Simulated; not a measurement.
# GeH₃NS: single points with varied inputs, part 2 of 2

Gaussian basis; the settings change from run to run.

## Step 7: B97M-V/cc-pVDZ

This run has atoms shaken by 0.15 Å.

in.yaml reads:

```yaml
crystal:
  periodic: [false, false, false]
  atoms:
    - {symbol: N, position_ang: [-0.947356, 0.356409, -1.005765]}
    - {symbol: Ge, position_ang: [0.352175, -1.215476, -0.217352]}
    - {symbol: S, position_ang: [1.554870, 0.443970, 1.467772]}
    - {symbol: H, position_ang: [-0.891513, 1.085944, -0.297656]}
    - {symbol: H, position_ang: [-1.769256, 0.079653, -1.779161]}
    - {symbol: H, position_ang: [2.076389, -0.673301, 1.775786]}
basis:
  gaussian: {orbitals: cc-pVDZ}
hamiltonian: {xc: {name: B97M-V}}
```

The run is started by

```sh
$ dft run in.yaml --threads 4 --pin off --events-out ev --progress --plain --max-ram 10444MiB
```

The log of the run:

```text
Functional definition: B97M-V
  name "B97M-V"
  cite "Mardirossian & Head-Gordon, J. Chem. Phys. 142, 074111 (2015) doi:10.1063/1.4907719"
  cite "Becke, J. Chem. Phys. 107, 8554 (1997) doi:10.1063/1.475007"
  cite "Vydrov & Van Voorhis, J. Chem. Phys. 133, 244103 (2010) doi:10.1063/1.3521275"
  # Of w^i u^j: cxij and so on, Table III.
  parameter cx00 = 1.000
  parameter cx01 = 1.308
  parameter cx02 = 1.901
  parameter cx10 = 0.416
  parameter cx11 = 3.070
  parameter css00 = 1.000
  parameter css02 = -1.855
  parameter css10 = -5.668
  parameter css32 = -20.497
  parameter css42 = -20.364
  parameter cos00 = 1.000
  parameter cos01 = 1.573
  parameter cos03 = -6.298
  parameter cos10 = 2.535
  parameter cos32 = -6.427
  parameter b = 6.0
  parameter c = 0.01
  gx(w, u) = cx00 + cx01*u + cx02*u^2 + (cx10 + cx11*u)*w
  gss(w, u) = css00 + css02*u^2 + css10*w + (css32*w^3 + css42*w^4)*u^2
  gos(w, u) = cos00 + cos01*u + cos03*u^3 + cos10*w + cos32*w^3*u^2
  exchange = spin_sum(e_x_unif_s*gx(b97_w, b97_u_x))
  correlation = spin_sum(e_c_pw_mod_same_spin*gss(b97_w, b97_u_same))
      + integral(e_c_pw_mod_opposite_spin*gos(b97_w_opposite, b97_u_opposite)) + vv10(b, c)
998 factors; their error is unknown
mean field evaluation 1: about -68866.9271 eV, gradient 6.2e1 eV
mean field evaluation 2: about -68779.7279 eV, gradient 1.4e2 eV
mean field evaluation 4: about -68875.9176 eV, gradient 1.7e1 eV
mean field evaluation 8: about -68877.0161 eV, gradient 8.3e-2 eV
mean field evaluation 16: about -68876.9844 eV, gradient 3.2e-5 eV
mean field -68876.98440755 eV, -2531.1824904807 hartree, gradient 3.2e-5 eV, S^2 0.000000; 0 other end points of the search recorded, 0 dependent functions left out
reference -68876.98445218 eV, -2531.1824921206 hartree; 29, 29 occupied and 45, 45 virtual orbitals, 998 factors
Total energy: -68876.98445218 eV, -2531.1824921206 hartree
```

Wall time 1.8 s (4 threads of Arm Neoverse V2, shared host).

## Step 8: wB97X-V/6-31G

in.yaml reads:

```yaml
crystal:
  periodic: [false, false, false]
  atoms:
    - {symbol: N, position_ang: [-0.871871, 0.220777, -0.866337]}
    - {symbol: Ge, position_ang: [0.221710, -1.062323, -0.187215]}
    - {symbol: S, position_ang: [1.168178, 0.278512, 1.359173]}
    - {symbol: H, position_ang: [-0.938025, 1.179620, -0.562130]}
    - {symbol: H, position_ang: [-1.499411, 0.011984, -1.625684]}
    - {symbol: H, position_ang: [1.961618, -0.692569, 1.836093]}
basis:
  gaussian: {orbitals: 6-31G}
hamiltonian: {xc: {name: wB97X-V}}
```

The command is unchanged.

The log of the run:

```text
Functional definition: wB97X-V
  name "wB97X-V"
  cite "Mardirossian & Head-Gordon, Phys. Chem. Chem. Phys. 16, 9904 (2014) doi:10.1039/C3CP54374A"
  cite "Becke, J. Chem. Phys. 107, 8554 (1997) doi:10.1063/1.475007"
  cite "Vydrov & Van Voorhis, J. Chem. Phys. 133, 244103 (2010) doi:10.1063/1.3521275"
  parameter omega = 0.3/bohr
  parameter cx = 0.167
  parameter cx1 = 0.603
  parameter cx2 = 1.194
  parameter css0 = 0.556
  parameter css1 = -0.257
  parameter cos0 = 1.219
  parameter cos1 = -1.850
  parameter b = 6.0
  parameter c = 0.01
  exchange = spin_sum(e_x_unif_sr(omega)*poly(b97_u_x, 1 - cx, cx1, cx2)) + cx*exact_x_sr(omega) + exact_x_lr(omega)
  correlation = spin_sum(e_c_pw_same_spin*poly(b97_u_same, css0, css1))
      + integral(e_c_pw_opposite_spin*poly(b97_u_opposite, cos0, cos1)) + vv10(b, c)
620 factors; integrals over basis functions are off by at most 2.9e-4 eV
186 factors; integrals over basis functions are off by at most 7.7e-6 eV
mean field evaluation 1: about -68870.7633 eV, gradient 4.3e1 eV
mean field evaluation 2: about -68869.7510 eV, gradient 4.9e1 eV
mean field evaluation 4: about -68874.8903 eV, gradient 1.2e0 eV
mean field evaluation 8: about -68874.9298 eV, gradient 5.4e-2 eV
mean field evaluation 16: about -68874.9298 eV, gradient 2.4e-5 eV
mean field -68874.92977564 eV, -2531.1069841505 hartree, gradient 2.4e-5 eV, S^2 0.000000; 0 other end points of the search recorded, 0 dependent functions left out
reference -68874.92977414 eV, -2531.1069840953 hartree; 29, 29 occupied and 28, 28 virtual orbitals, 620 factors
Total energy: -68874.92977414 eV, -2531.1069840953 hartree
```

It took 1.7 s on 4 threads of Arm Neoverse V2, shared host.

## Step 9: B97/aug-pcseg-2

Edit in.yaml of step 8 so:

```diff
@@ -10,3 +10,4 @@
 basis:
-  gaussian: {orbitals: 6-31G}
-hamiltonian: {xc: {name: wB97X-V}}
+  gaussian: {orbitals: aug-pcseg-2}
+hamiltonian: {xc: {name: B97}}
+output: {forces: true}
```

Launched as before.

The log of the run:

```text
Functional definition: B97
  name "B97"
  cite "Becke, J. Chem. Phys. 107, 8554 (1997) doi:10.1063/1.475007"
  parameter cx = 0.1943
  parameter cx0 = 0.8094
  parameter cx1 = 0.5073
  parameter cx2 = 0.7481
  parameter css0 = 0.1737
  parameter css1 = 2.3487
  parameter css2 = -2.4868
  parameter cos0 = 0.9454
  parameter cos1 = 0.7471
  parameter cos2 = -4.5961
  exchange = spin_sum(e_x_unif_s*poly(b97_u_x, cx0, cx1, cx2)) + cx*exact_x
  correlation = spin_sum(e_c_pw_same_spin*poly(b97_u_same, css0, css1, css2))
      + integral(e_c_pw_opposite_spin*poly(b97_u_opposite, cos0, cos1, cos2))
1163 factors; their error is unknown
mean field evaluation 1: about -68882.1890 eV, gradient 6.8e1 eV
mean field evaluation 2: about -68843.1441 eV, gradient 1.2e2 eV
mean field evaluation 4: about -68891.1293 eV, gradient 8.8e0 eV
mean field evaluation 8: about -68891.3408 eV, gradient 1.2e-1 eV
mean field evaluation 16: about -68891.5780 eV, gradient 4.5e-4 eV
mean field -68891.57803486 eV, -2531.7187963922 hartree, gradient 1.7e-5 eV, S^2 0.000000; 0 other end points of the search recorded, 0 dependent functions left out
the calculation of the forces begins
reference -68891.57807349 eV, -2531.7187978119 hartree; 29, 29 occupied and 195, 195 virtual orbitals, 1163 factors
Total energy: -68891.57807349 eV, -2531.7187978119 hartree
Atom 0 at    -0.871871     0.220777    -0.866337 Å, force    -0.136932     0.137801    -0.093571 eV/Å
Atom 1 at     0.221710    -1.062323    -0.187215 Å, force     0.053232    -0.363652    -0.085131 eV/Å
Atom 2 at     1.168178     0.278512     1.359173 Å, force     0.108836     0.183914     0.189562 eV/Å
Atom 3 at    -0.938025     1.179620    -0.562130 Å, force    -0.023998     0.063394    -0.001496 eV/Å
Atom 4 at    -1.499411     0.011984    -1.625684 Å, force    -0.046340     0.008424    -0.046584 eV/Å
Atom 5 at     1.961618    -0.692569     1.836093 Å, force     0.045202    -0.029881     0.037219 eV/Å
Dipole moment:    -0.198841    -0.052815    -0.235195 e Å
```

Run time: 4.9 s. Hardware: 4 threads of Arm Neoverse V2, shared host; peak memory 0.63 GiB.

Largest force 0.377 eV/Å, dipole 1.50 D.

## Step 10: r2SCAN50/x2c-TZVPPall

Options: multiplicity 3, coordinates scaled by 1.12, a point charge of 2.00 e beside it, the search for lower states set to off.

in.yaml reads:

```yaml
crystal:
  periodic: [false, false, false]
  atoms:
    - {symbol: N, position_ang: [-0.976495, 0.247270, -0.970298]}
    - {symbol: Ge, position_ang: [0.248316, -1.189801, -0.209681]}
    - {symbol: S, position_ang: [1.308359, 0.311933, 1.522274]}
    - {symbol: H, position_ang: [-1.050587, 1.321175, -0.629586]}
    - {symbol: H, position_ang: [-1.679340, 0.013422, -1.820766]}
    - {symbol: H, position_ang: [2.197012, -0.775677, 2.056424]}
basis:
  gaussian: {orbitals: x2c-TZVPPall, point_charges: [{charge: 2.00, position_ang: [6.925, -0.990, -0.996]}]}
magnetization: {spin_polarized: true, initial_magnetization: 2}
hamiltonian: {xc: {name: r2SCAN50}}
scf: {lower_state_search: off}
output: {forces: true}
```

The command is unchanged.

The log of the run:

```text
Functional definition: r2SCAN50
  name "r2SCAN50"
  cite "Bursch, Neugebauer, Ehlert & Grimme, J. Chem. Phys. 156, 134105 (2022) doi:10.1063/5.0086040"
  cite "Furness, Kaplan, Ning, Perdew & Sun, J. Phys. Chem. Lett. 11, 8208 (2020) doi:10.1021/acs.jpclett.0c02405"
  cite "Furness, Kaplan, Ning, Perdew & Sun, J. Phys. Chem. Lett. 11, 9248 (2020) doi:10.1021/acs.jpclett.0c03077"
  parent r2scan
  parameter a = 0.5
  parameter k0 = 0.174
  parameter k1 = 0.065
  parameter a1 = 4.9479
  exchange = (1 - a)*r2scan_x(k0 = k0, k1 = k1, a1 = a1) + a*exact_x
  correlation = r2scan_c
these checks for a lower state are left out or cut short: stability, starts, cluster_reference, orbital_swaps, neighbouring_geometries, increment
1119 factors; their error is unknown
mean field evaluation 1: about -69504.2030 eV, gradient 3.3e1 eV
mean field evaluation 2: about -69493.1618 eV, gradient 5.5e1 eV
mean field evaluation 4: about -69508.7969 eV, gradient 3.9e0 eV
mean field evaluation 8: about -69508.9092 eV, gradient 1.2e-1 eV
mean field evaluation 16: about -69509.2639 eV, gradient 8.8e-3 eV
mean field -69509.89959524 eV, -2554.4416946229 hartree, gradient 3.0e-6 eV, S^2 2.022114; 0 other end points of the search recorded, 0 dependent functions left out
the calculation of the forces begins
reference -69509.89960214 eV, -2554.4416948765 hartree; 30, 28 occupied and 133, 135 virtual orbitals, 1119 factors
Total energy: -69509.89960214 eV, -2554.4416948765 hartree
Relativity: scalar
Atom 0 at    -0.976495     0.247270    -0.970298 Å, force    -2.868819     3.574173    -1.701700 eV/Å
Atom 1 at     0.248316    -1.189801    -0.209681 Å, force     1.488128    -0.552099     1.253651 eV/Å
Atom 2 at     1.308359     0.311933     1.522274 Å, force     1.345595    -2.726349    -0.009168 eV/Å
Atom 3 at    -1.050587     1.321175    -0.629586 Å, force     0.007795    -3.508584    -1.321193 eV/Å
Atom 4 at    -1.679340     0.013422    -1.820766 Å, force     2.233333     1.029554     2.873693 eV/Å
Atom 5 at     2.197012    -0.775677     2.056424 Å, force    -2.022405     2.147132    -1.170547 eV/Å
Dipole moment:    -1.237332     0.343995    -0.828214 e Å
Checks for a lower state left out: stability, starts, cluster_reference, orbital_swaps, neighbouring_geometries, increment
```

It took 5.5 s on 4 threads of Arm Neoverse V2, shared host; peak memory 0.52 GiB.

Largest force 4.889 eV/Å, dipole 7.34 D, ⟨S²⟩ 2.022.

## Step 11: All runs side by side

```csv
level,charge,multiplicity,geometry,functions,energy (eV),time
HF/def2-SVPD,0,1,shaken,109,-68809.454,1.9 s
wB97X-V/cc-pVTZ,0,1,relaxed,149,-68888.446,18 s
CCSD/def2-mTZVPP,0,1,relaxed,102,-69328.678,2.2 s
SPW92/STO-3G,1,2,relaxed,35,-67952.165,0.3 s
HSE06/def2-TZVP,0,1,relaxed,134,-68881.917,1.4 s
B97M-V/cc-pVDZ,0,1,shaken,74,-68876.984,1.8 s
wB97X-V/6-31G,0,1,relaxed,57,-68874.930,1.7 s
B97/aug-pcseg-2,0,1,relaxed,224,-68891.578,4.9 s
r2SCAN50/x2c-TZVPPall,0,3,"scaled, point charge",163,-69509.900,5.5 s
```

## Step 12: Results

The summary covers parts 1 to 2.

```
                                         quantity                  value
                                             runs                      9
                                         quickest    SPW92/STO-3G, 0.3 s
                                          slowest  wB97X-V/cc-pVTZ, 18 s
spread of total energies, same state and geometry               453.7 eV
                  dipole, same state and geometry         1.50 to 1.52 D
```

What this shows: wB97X-V/cc-pVTZ took 58 times as long as SPW92/STO-3G. The jobs differ in tasks and options as well as level. Total energies at one charge and spin differ by 454 eV between levels, so only differences within one level mean anything. Some of these runs are scalar-relativistic and others not, which shifts the totals of all-electron atoms past neon by eV; core potentials, where a basis has them, take the core out of the total altogether. At the PBE0-D4/def2-TZVP geometry and in the same state, runs without warnings or point charges leave forces up to 0.38 eV/Å (B97/aug-pcseg-2).
